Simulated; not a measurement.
# TlNi2S2: a trial structure relaxed, part 3 of 3

Aim: relax TlNi2S2 from this start, structure reported for this formula (I4/mmm, No. 139), and see where it ends.

DFT PBE, scalar-relativistic, plane waves, PAW. Earlier steps stand in the parts before.

## (4) The relaxation

The input, input.yaml:

```yaml
crystal:
  lattice:
    - [-1.8929969532, 1.8929969532, 6.5165813635]
    - [1.8929969532, -1.8929969532, 6.5165813635]
    - [1.8929969532, 1.8929969532, -6.5165813635]
  atoms:
    - { symbol: Tl, position: [0.0, 0.0, 0.0] }
    - { symbol: Ni, position: [0.75, 0.25, 0.5] }
    - { symbol: Ni, position: [0.25, 0.75, 0.5] }
    - { symbol: S, position: [0.3431296451, 0.3431296451, 0.0] }
    - { symbol: S, position: [0.6568703549, 0.6568703549, 0.0] }
basis:
  ecutwfc: 420
kpoints:
  mp_grid: { grid: [14, 14, 14] }
hamiltonian:
  xc: pbe
scf:
  occupations: { method: gaussian, width: 0.1 }
output:
  forces: true
  stress: true
  eigenvalues: true
relax:
  adjacent_minimum: "off"
  f_tol: 0.01
  max_steps: 80
  cell: { stress_tol: 0.05 }
```

Command:

```console
$ dft run input.yaml --threads 1 --pin off --max-ram 2560MiB --backend cpu --events-out ev --progress --plain --runs-dir out
```

Output:

```text
Warning: RAYON_NUM_THREADS=1 ignored (pool sized by the plan → 1); use --threads N
basis.fft_grid_basis auto: the FFT boxes are laid along the combinations [[1, 0, 1], [0, 1, 1], [0, 0, 1]] of the cell's own vectors, 3.786, 3.786 and 7.045 Å long. The dense box has 27×27×48 points. Along the cell's own vectors, as sized, it would have 48×48×48, 3.16 times as many. Of the 16 symmetry operations that the crystal satisfies within crystal.symmetry.tolerance (time reversal apart; of a slab, those that keep its plane) the dense box along the cell's own vectors carries 16, and the one as laid loses 12 of those. basis.fft_grid_basis: typed keeps the cell's own vectors: state it where this run's energies or levels are differenced outside the engine with another run's, or held beside a run that keeps those vectors.
Engine: dft, aarch64-unknown-linux-gnu
Pseudopotentials: kind: paw
Pseudopotential: Tl, paw, valence charge 13, recommended cutoff 420 eV (normal), Tl.paw
Pseudopotential: Ni, paw, valence charge 18, recommended cutoff 420 eV (normal), Ni.paw
Pseudopotential: S, paw, valence charge 6, recommended cutoff 420 eV (normal), S.paw
Functional definition: PBE
  parameter kappa = 0.804
  parameter beta = 0.06672455060314922
  exchange = pbe_x(kappa = kappa, mu = beta*pi^2/3)
  correlation = pbe_c(beta = beta)
Crystal: 5 atoms, lattice volume = 93.407 Å³
Basis set: ecut = 420 eV, 1833 PW (Γ), FFT grids on a1+a3, a2+a3, a3, exchange–correlation on 54×54×96 points (8 copies of the dense FFT grid, shifted against one another)
Bands: 37, of which v1, the nominal top of the filled ones, is band 31 counted from 1 (30 counted from 0)
Symmetry: 16 space group operations
Space group: I4/mmm (ITA 139), of the structure as read, at distance tolerance 4.5e-5 Å
k-points: 244 of 2744
Non-local potential: Tl, projectors of the file, l = 0: 2, l = 1: 2, l = 2: 2, l = 3: 1
Non-local potential: Ni, projectors of the file, l = 0: 3, l = 1: 2, l = 2: 3, l = 3: 1
Non-local potential: S, projectors of the file, l = 0: 2, l = 1: 2, l = 2: 2
PAW form: soft (Blöchl's): semilocal exchange-correlation on the pseudo side does not see the compensation charge
PAW one-centre angular grid: Tl, 590 points (default); XC on 64 Gauss nodes
PAW one-centre angular grid: Ni, 590 points (default); XC on 64 Gauss nodes
PAW one-centre angular grid: S, 110 points (default); XC on 64 Gauss nodes
Initial density: superposition of atomic densities (neutral atoms: chi_scale 0, normalization atom), corrected by the library's trained network
Initial wavefunctions: pseudopotential atomic-orbital guess
Functional: x = pbe(κ = 0.804, μ = 0.2195149727645171), c = pbe(β = 0.06672455060314922)
SCF iter   1: F=—  HF=-24929.381508 eV  |F-HF|=—  |Δ(HF+E_count)|=         —  Δρ=3.77e-3  dr2=1.12e-2  ethr=1.77e-3  ⟨swp⟩=5.9  Hψ=35246  notcnv=0
preconditioner: auto → Kerker (q_TF=auto, 2.541 Å⁻¹)  [metal: Δε(μ)=0.002 eV  Ē_g=9.144 eV  σ=0.100 eV  W_gap=0.01  n_scr=32 (ndim 8)  ℏωp=25.8 eV  f_vac=0.000  D(μ)=4.65/eV (n_scr^D=42)]
SCF iter   2: F=—  HF=-24929.381105 eV  |F-HF|=—  |Δ(HF+E_count)|=   4.02e-4  Δρ=1.26e-3  dr2=1.87e-3  ethr=1.83e-5  ⟨swp⟩=2.3  Hψ=16362  notcnv=0
SCF iter   3: F=—  HF=-24929.381131 eV  |F-HF|=—  |Δ(HF+E_count)|=   2.54e-5  Δρ=6.94e-4  dr2=8.83e-4  ethr=3.06e-6  ⟨swp⟩=2.4  Hψ=13968  notcnv=0
SCF iter   4: F=—  HF=-24929.381067 eV  |F-HF|=—  |Δ(HF+E_count)|=   6.34e-5  Δρ=1.89e-4  dr2=1.17e-4  ethr=1.45e-6  ⟨swp⟩=1.1  Hψ=8726  notcnv=0
SCF iter   5: F=—  HF=-24929.381052 eV  |F-HF|=—  |Δ(HF+E_count)|=   1.54e-5  Δρ=9.94e-5  dr2=1.23e-5  ethr=1.92e-7  ⟨swp⟩=2.1  Hψ=10339  notcnv=0
SCF iter   6: F=—  HF=-24929.381099 eV  |F-HF|=—  |Δ(HF+E_count)|=   4.70e-5  Δρ=2.24e-5  dr2=7.87e-7  ethr=2.02e-8  ⟨swp⟩=2.0  Hψ=12240  notcnv=0
SCF iter   7: F=—  HF=-24929.381099 eV  |F-HF|=—  |Δ(HF+E_count)|=   6.69e-8  Δρ=1.35e-5  dr2=1.68e-7  ethr=1.29e-9  ⟨swp⟩=2.2  Hψ=12073  notcnv=0
SCF iter   8: F=-24929.381099 eV  HF=-24929.381099 eV  |F-HF|=6.18e-11  |Δ(HF+E_count)|=  5.46e-11  Δρ=1.93e-6  dr2=3.92e-9  ethr=1.64e-10  ⟨swp⟩=8.0  Hψ=37681  notcnv=0
SCF 1 converged in 8 iterations: F = -24929.381099 eV  dr2 = 3.92e-9
relax step   1: F+E_penalty+E_count = -24929.38109920 eV  Δ(F+E_penalty+E_count) = +0.000e0 eV  max|allowed force component| = 3.217e-2 eV/Å  Δτ_max = 0.0000 Å  P = +0.038 GPa  Ω = 93.407 Å³  (8 SCF iters, dr2 threshold 1.00e-7 eV, accepted)
Crystal: 5 atoms, lattice volume = 93.510 Å³
Initial density: handed on by an earlier stage of this run
Initial wavefunctions: those handed on with the density
iter 1 solved again at ethr=5.03e-8 eV; its pass at ethr=3.10e-3 eV (dr2=3.07e-5 eV) is discarded
SCF iter   1: F=—  HF=-24929.381459 eV  |F-HF|=—  |Δ(HF+E_count)|=         —  Δρ=3.20e-4  dr2=2.76e-5  ethr=5.03e-8  ⟨swp⟩=3.0  Hψ=45726  notcnv=0
preconditioner: auto → Kerker (q_TF=auto, 2.541 Å⁻¹)  [metal: Δε(μ)=0.005 eV  Ē_g=9.137 eV  σ=0.100 eV  W_gap=0.03  n_scr=32 (ndim 8)  ℏωp=25.8 eV  f_vac=0.000  D(μ)=4.66/eV (n_scr^D=42)]
SCF iter   2: F=—  HF=-24929.381497 eV  |F-HF|=—  |Δ(HF+E_count)|=   3.81e-5  Δρ=1.50e-4  dr2=8.47e-6  ethr=4.53e-8  ⟨swp⟩=1.0  Hψ=9028  notcnv=0
SCF iter   3: F=—  HF=-24929.381495 eV  |F-HF|=—  |Δ(HF+E_count)|=   2.09e-6  Δρ=2.75e-5  dr2=1.70e-6  ethr=1.39e-8  ⟨swp⟩=2.2  Hψ=13869  notcnv=0
SCF iter   4: F=—  HF=-24929.381494 eV  |F-HF|=—  |Δ(HF+E_count)|=   2.03e-7  Δρ=1.24e-5  dr2=5.12e-7  ethr=2.79e-9  ⟨swp⟩=1.0  Hψ=9136  notcnv=0
SCF iter   5: F=—  HF=-24929.381494 eV  |F-HF|=—  |Δ(HF+E_count)|=   1.12e-7  Δρ=6.32e-6  dr2=9.01e-8  ethr=8.40e-10  ⟨swp⟩=2.2  Hψ=11995  notcnv=0
SCF iter   6: F=-24929.381494 eV  HF=-24929.381494 eV  |F-HF|=2.04e-9  |Δ(HF+E_count)|=   1.07e-8  Δρ=2.09e-6  dr2=4.66e-9  ethr=1.38e-10  ⟨swp⟩=4.0  Hψ=31192  notcnv=0
SCF 2 converged in 6 iterations: F = -24929.381494 eV  dr2 = 4.66e-9
relax step   2: F+E_penalty+E_count = -24929.38149428 eV  Δ(F+E_penalty+E_count) = -3.951e-4 eV  max|allowed force component| = 1.893e-2 eV/Å  Δτ_max = 0.0024 Å  P = +0.009 GPa  Ω = 93.510 Å³  energy of the carried Pulay correction = -2.349e-5 eV  (6 SCF iters, dr2 threshold 8.42e-8 eV, accepted)
Crystal: 5 atoms, lattice volume = 93.569 Å³
iter 1 solved again at ethr=5.13e-7 eV; its pass at ethr=3.10e-3 eV (dr2=3.13e-4 eV) is discarded
SCF iter   1: F=—  HF=-24929.381873 eV  |F-HF|=—  |Δ(HF+E_count)|=         —  Δρ=7.83e-4  dr2=3.40e-4  ethr=5.13e-7  ⟨swp⟩=3.2  Hψ=46314  notcnv=0
preconditioner: auto → Kerker (q_TF=auto, 2.541 Å⁻¹)  [metal: Δε(μ)=0.002 eV  Ē_g=9.134 eV  σ=0.100 eV  W_gap=0.01  n_scr=32 (ndim 8)  ℏωp=25.8 eV  f_vac=0.000  D(μ)=4.60/eV (n_scr^D=42)]
SCF iter   2: F=—  HF=-24929.381837 eV  |F-HF|=—  |Δ(HF+E_count)|=   3.61e-5  Δρ=3.22e-4  dr2=8.71e-5  ethr=5.13e-7  ⟨swp⟩=1.0  Hψ=9036  notcnv=0
SCF iter   3: F=—  HF=-24929.381860 eV  |F-HF|=—  |Δ(HF+E_count)|=   2.31e-5  Δρ=1.07e-4  dr2=2.77e-5  ethr=1.43e-7  ⟨swp⟩=1.3  Hψ=10410  notcnv=0
SCF iter   4: F=—  HF=-24929.381855 eV  |F-HF|=—  |Δ(HF+E_count)|=   5.50e-6  Δρ=3.92e-5  dr2=6.14e-6  ethr=4.54e-8  ⟨swp⟩=1.1  Hψ=9190  notcnv=0
SCF iter   5: F=—  HF=-24929.381854 eV  |F-HF|=—  |Δ(HF+E_count)|=   1.36e-6  Δρ=1.23e-5  dr2=4.50e-7  ethr=1.01e-8  ⟨swp⟩=2.2  Hψ=11838  notcnv=0
SCF iter   6: F=-24929.381854 eV  HF=-24929.381854 eV  |F-HF|=6.15e-9  |Δ(HF+E_count)|=   2.60e-8  Δρ=5.55e-6  dr2=3.46e-8  ethr=9.07e-11  ⟨swp⟩=3.7  Hψ=37328  notcnv=0
SCF 3 converged in 6 iterations: F = -24929.381854 eV  dr2 = 3.46e-8
relax step   3: F+E_penalty+E_count = -24929.38185360 eV  Δ(F+E_penalty+E_count) = -3.593e-4 eV  max|allowed force component| = 2.080e-3 eV/Å  Δτ_max = 0.0028 Å  P = -0.007 GPa  Ω = 93.569 Å³  energy of the carried Pulay correction = -3.679e-5 eV  (6 SCF iters, dr2 threshold 5.54e-8 eV, accepted)
Initial wavefunctions: pseudopotential atomic-orbital guess (no wavefunctions were taken with the density)
iter 1 solved again at ethr=3.13e-7 eV; its pass at ethr=3.10e-3 eV (dr2=1.91e-4 eV) is discarded
SCF iter   1: F=—  HF=-24929.381615 eV  |F-HF|=—  |Δ(HF+E_count)|=         —  Δρ=1.57e-4  dr2=5.55e-7  ethr=3.13e-7  ⟨swp⟩=3.0  Hψ=57073  notcnv=0
preconditioner: auto → Kerker (q_TF=auto, 2.541 Å⁻¹)  [metal: Δε(μ)=0.001 eV  Ē_g=9.131 eV  σ=0.100 eV  W_gap=0.01  n_scr=32 (ndim 8)  ℏωp=25.8 eV  f_vac=0.000  D(μ)=4.61/eV (n_scr^D=42)]
SCF iter   2: F=—  HF=-24929.381831 eV  |F-HF|=—  |Δ(HF+E_count)|=   2.17e-4  Δρ=7.99e-5  dr2=1.49e-7  ethr=9.10e-10  ⟨swp⟩=2.0  Hψ=15821  notcnv=0
SCF iter   3: F=—  HF=-24929.381894 eV  |F-HF|=—  |Δ(HF+E_count)|=   6.29e-5  Δρ=3.51e-6  dr2=1.21e-8  ethr=2.43e-10  ⟨swp⟩=2.0  Hψ=12046  notcnv=0
SCF iter   4: F=—  HF=-24929.381894 eV  |F-HF|=—  |Δ(HF+E_count)|=   1.20e-8  Δρ=1.15e-6  dr2=3.85e-9  ethr=1.99e-11  ⟨swp⟩=1.9  Hψ=10575  notcnv=0
SCF iter   5: F=—  HF=-24929.381894 eV  |F-HF|=—  |Δ(HF+E_count)|=  6.04e-10  Δρ=5.55e-7  dr2=7.70e-10  ethr=6.31e-12  ⟨swp⟩=1.5  Hψ=9476  notcnv=0
SCF iter   6: F=-24929.381894 eV  HF=-24929.381894 eV  |F-HF|=7.28e-12  |Δ(HF+E_count)|=  6.15e-10  Δρ=1.49e-7  dr2=2.40e-11  ethr=1.00e-12  ⟨swp⟩=3.0  Hψ=37264  notcnv=0
SCF 4 converged in 6 iterations: F = -24929.381894 eV  dr2 = 2.40e-11
relax step   4: F+E_penalty+E_count = -24929.38189409 eV  Δ(F+E_penalty+E_count) = -4.049e-5 eV  max|allowed force component| = 2.044e-3 eV/Å  Δτ_max = 0.0000 Å  P = -0.007 GPa  Ω = 93.569 Å³  stress off target by 1.98e-2 GPa  SCF on the basis re-selected at this cell (its energy is not comparable with the rows above)  (6 SCF iters)
basis re-selected at this cell: Δ(F+E_penalty+E_count) = -4.049e-5 eV, ΔP = -0.000 GPa vs the last step (what re-selecting the basis moved, of the pressure what is left beyond the Pulay correction that the steps carried, after the strain that the cell walked since its last selection, with what the two solves' SCF thresholds leave and, on support functions, any second-order correction that the steps lacked; it is no measure of the basis error at this ecutwfc). This SCF's stress stands 1.98e-2 GPa from its target on what of the cell is left free (relax.cell.stress_tol is 5.00e-2 GPa) and its largest allowed force component is 2.04e-3 eV/Å (relax.f_tol is 1.00e-2 eV/Å): within both
SCF converged after 6 iterations
Free energy (F): -24929.381894 eV
Harris-Foulkes:  -24929.381894 eV  (|F-HF|=7.28e-12)
Internal energy: -24929.358862 eV  (E = F + TS)
E sigma→0 (E₀):  -24929.370378 eV
Entropy (-TS):   -0.023032 eV (-4.606 meV/atom)
Fermi energy:    10.303501 eV
--- Per-component energies (eV) ---
  E_band       = -816.168478
  E_kinetic    = 1112.933843
  E_local      = -12514.932671  (includes V_loc(G=0)·N_el)
  E_nonlocal   = 1656.465689
  E_hartree    = 5404.898617
  E_xc         = -594.068154
  E_vxc        = -534.906060  (∫ρ·V_xc dr)
  E_paw        = -14630.862942  (= ΣΔE_a)
  E_vpaw       = -1345.527509  (= ΣTr[D̂ρ^β])
  E_aug_tail   = 0.001129  (compensation charges beyond the density's cutoff)
  E_ewald      = -5363.794372
  E_smearing   = -0.023032  (= −TS)
  E_closure    = -0.000000  (closes the sum)
  Σ components = -24929.381894   (vs F -24929.381894, Δ=0.00e0)
--- Forces (eV/Å), atoms counted from 1 ---
  atom   1  Tl    -0.00000000     0.00000000     0.00000000
  atom   2  Ni     0.00000000    -0.00000000     0.00000000
  atom   3  Ni    -0.00000000    -0.00000000    -0.00000000
  atom   4  S     -0.00000000     0.00000000     0.00204424
  atom   5  S      0.00000000     0.00000000    -0.00204424
  max |Σ_I F_I| component: 6.94e-18 eV/Å
--- Stress (GPa, compression-positive) ---
       -0.000422      -0.000000      -0.000000
       -0.000000      -0.000422       0.000000
       -0.000000       0.000000      -0.019770
  P = ⅓ Tr σ = -0.0069 GPa (-0.069 kbar)
--- Band table (eV; the first three rows and the last of 244) ---
  k-point 0: bands = ["-92.9870", "-92.9789", "-53.4358", "-53.4358", "-53.3950", "-53.3888", "-53.3888", "-53.3853", "-4.5463", "-3.3171", "-1.3296", "-1.2213", "-1.1168", "-1.1168", "-1.0697", "2.7915", "5.0159", "5.5005", "5.5005", "5.9378", "5.9378", "6.1232", "7.1323", "8.6051", "8.9555", "8.9821", "9.2917", "9.2917", "9.6528", "10.9269", "10.9478", "10.9478", "12.1953", "14.4490", "15.2453", "15.3305", "15.5601"]
  k-point 1: bands = ["-92.9868", "-92.9791", "-53.4361", "-53.4333", "-53.3948", "-53.3914", "-53.3885", "-53.3856", "-4.4902", "-3.3152", "-1.3145", "-1.2133", "-1.1215", "-1.1108", "-1.0777", "2.8811", "5.0220", "5.1848", "5.5098", "5.8027", "5.9449", "6.3619", "7.1789", "8.5875", "8.9051", "8.9289", "9.1514", "9.1539", "9.7281", "10.7921", "10.9183", "11.0282", "12.4234", "14.5776", "14.7222", "14.9067", "15.9751"]
  k-point 2: bands = ["-92.9862", "-92.9797", "-53.4369", "-53.4261", "-53.3987", "-53.3941", "-53.3880", "-53.3862", "-4.3297", "-3.3080", "-1.2714", "-1.1924", "-1.1350", "-1.0999", "-1.0998", "3.1404", "4.7112", "5.0533", "5.4443", "5.5312", "5.9787", "6.6173", "7.3197", "8.5426", "8.7828", "8.7960", "8.8326", "8.9218", "9.8064", "10.3995", "10.8216", "11.0809", "12.9847", "13.9244", "14.4144", "15.4381", "16.2015"]
  k-point 243: bands = ["-92.9870", "-92.9789", "-53.4358", "-53.4358", "-53.3950", "-53.3888", "-53.3888", "-53.3853", "-4.4513", "-3.4649", "-1.3300", "-1.2186", "-1.1169", "-1.1169", "-1.0696", "2.9243", "4.7076", "5.5799", "5.5799", "5.8443", "5.8443", "6.6994", "7.1318", "8.6068", "8.9822", "9.0695", "9.2305", "9.2305", "9.6528", "10.7513", "11.1864", "11.1864", "11.4670", "14.2035", "14.3428", "14.8560", "14.8560"]
--- Relaxed structure (3 steps of the walk, 3 accepted, 1 SCFs on fresh bases) ---
  F+E_penalty+E_count = -24929.38189409 eV   max|allowed force component| = 2.044e-3 eV/Å   (the final SCF, on the basis selected at the relaxed cell)
  cell:  # Å, volume = 93.5686 Å³
    - [-1.8998548131703517, 1.8998548131703517, 6.480812623573444]
    - [1.8998548131703517, -1.8998548131703517, 6.480812623573444]
    - [1.8998548131703517, 1.8998548131703517, -6.480812623573444]
  atoms:
    - { symbol: Tl, position: [-6.593016810464282e-35, -2.2571557615033834e-35, -9.081065533341573e-35] }
    - { symbol: Ni, position: [0.75, 0.25, 0.49999999999999994] }
    - { symbol: Ni, position: [0.25, 0.75, 0.49999999999999994] }
    - { symbol: S, position: [0.34273043520953866, 0.34273043520953866, 1.1305426289583049e-35] }
    - { symbol: S, position: [0.6572695647904615, 0.6572695647904615, 1.0160800785269347e-34] }
```

It took 3.6 min on 1 thread of Arm Neoverse V1, shared host; peak memory 0.82 GiB.

Relaxation path:

| step | energy from step 1 (eV/cell) | largest force component (eV/Å) | pressure (GPa) | volume (Å³) |
| --- | --- | --- | --- | --- |
| 1 | 0.0000 | 0.0322 | 0.04 | 93.41 |
| 2 | -0.0004 | 0.0189 | 0.01 | 93.51 |
| 3 | -0.0008 | 0.0021 | -0.01 | 93.57 |
| 4 | -0.0008 | 0.0020 | -0.01 | 93.57 |

Step 1 is the start. Step 4 repeats the geometry before it on a plane-wave basis chosen anew for that cell, so its energy need not be comparable with the rows above.

Lengths and angles in the start's conventional setting:

|  | before | after | change |
| --- | --- | --- | --- |
| a (Å) | 3.786 | 3.800 | +0.4 % |
| b (Å) | 3.786 | 3.800 | +0.4 % |
| c (Å) | 13.033 | 12.962 | -0.5 % |
| volume (Å³/atom) | 18.68 | 18.71 | +0.2 % |
| shortest distance (Å) | 2.249 | 2.248 | 0.0 % |
| space group (0.01 Å) | I4/mmm | I4/mmm | same |

The run keeps the 16 symmetry operations of the start, so it could not have lowered the symmetry.

## (5) Changing settings: xc_grid 3

The input, input.yaml:

```yaml
crystal:
  lattice:
    - [-1.8998548132, 1.8998548132, 6.4808126236]
    - [1.8998548132, -1.8998548132, 6.4808126236]
    - [1.8998548132, 1.8998548132, -6.4808126236]
  atoms:
    - { symbol: Tl, position: [0.0, 0.0, 0.0] }
    - { symbol: Ni, position: [0.75, 0.25, 0.5] }
    - { symbol: Ni, position: [0.25, 0.75, 0.5] }
    - { symbol: S, position: [0.3427304352, 0.3427304352, 0.0] }
    - { symbol: S, position: [0.6572695648, 0.6572695648, 0.0] }
basis:
  ecutwfc: 420
  xc_grid: 3
kpoints:
  mp_grid: { grid: [14, 14, 14] }
hamiltonian:
  xc: pbe
scf:
  occupations: { method: gaussian, width: 0.1 }
output:
  forces: true
  eigenvalues: true
  stress: true
```

Command:

```console
$ dft run input.yaml --threads 1 --pin off --max-ram 2560MiB --backend cpu --events-out ev --progress --plain --runs-dir out
```

Output, shortened:

```text
Warning: RAYON_NUM_THREADS=1 ignored (pool sized by the plan → 1); use --threads N
[...]
[... 5 set-up lines as earlier in the session ...]
[...]
Crystal: 5 atoms, lattice volume = 93.569 Å³
[...]
  atom   2  Ni     0.00000000     0.00000000     0.00000000
  atom   3  Ni    -0.00000000     0.00000000    -0.00000000
  atom   4  S     -0.00000000     0.00000000     0.00204331
  atom   5  S      0.00000000    -0.00000000    -0.00204331
[...]
--- Stress (GPa, compression-positive) ---
       -0.000486      -0.000000      -0.000000
       -0.000000      -0.000486       0.000000
       -0.000000       0.000000      -0.019823
  P = ⅓ Tr σ = -0.0069 GPa (-0.069 kbar)
--- Band table (eV; the first three rows and the last of 244) ---
[...]
```

Wall time 51 s (1 thread of Arm Neoverse V1, shared host); peak memory 0.81 GiB.

```tsv
run	ending	energy change	pressure (GPa)	gap (eV)	force (eV/Å)	cycles	time
step 4	converged	0	0.0	0.00	0.00	-	3.6 min
variant	converged	0.0 meV/atom	0.0	0.00	0.00	8	51 s
```

Changing the numerical grids hardly moves the energy: 0.0 meV/atom.

## (6) Results

What follows sums up all 3 parts. Changes of volume or cell count from the first structure of part 1.

Formation energies count from the elements, computed with the same settings in runs not shown here.

```
                          quantity                                                                       value
               cell (conventional)  a = 3.800 Å, b = 3.800 Å, c = 12.962 Å, α = 90.00°, β = 90.00°, γ = 90.00°
                       space group                                                            I4/mmm (No. 139)
                            volume                                                               18.71 Å³/atom
                   gap on the mesh                                                                none (metal)
formation energy from the elements                                                              -0.332 eV/atom
```

In words: The space group stayed I4/mmm, and from the first guess the volume went from 18.36 to 18.71 Å³/atom. With -0.33 eV/atom it lies under the elements, which doesn't yet make it stable against other compounds of them. The runs treat Tl without spin-orbit coupling. A spin-polarised run here lost its starting moments, which speaks against magnetism, though one start doesn't rule it out.

The cell is layered and no dispersion term is used, so the spacing and stiffness across the layers are uncertain.
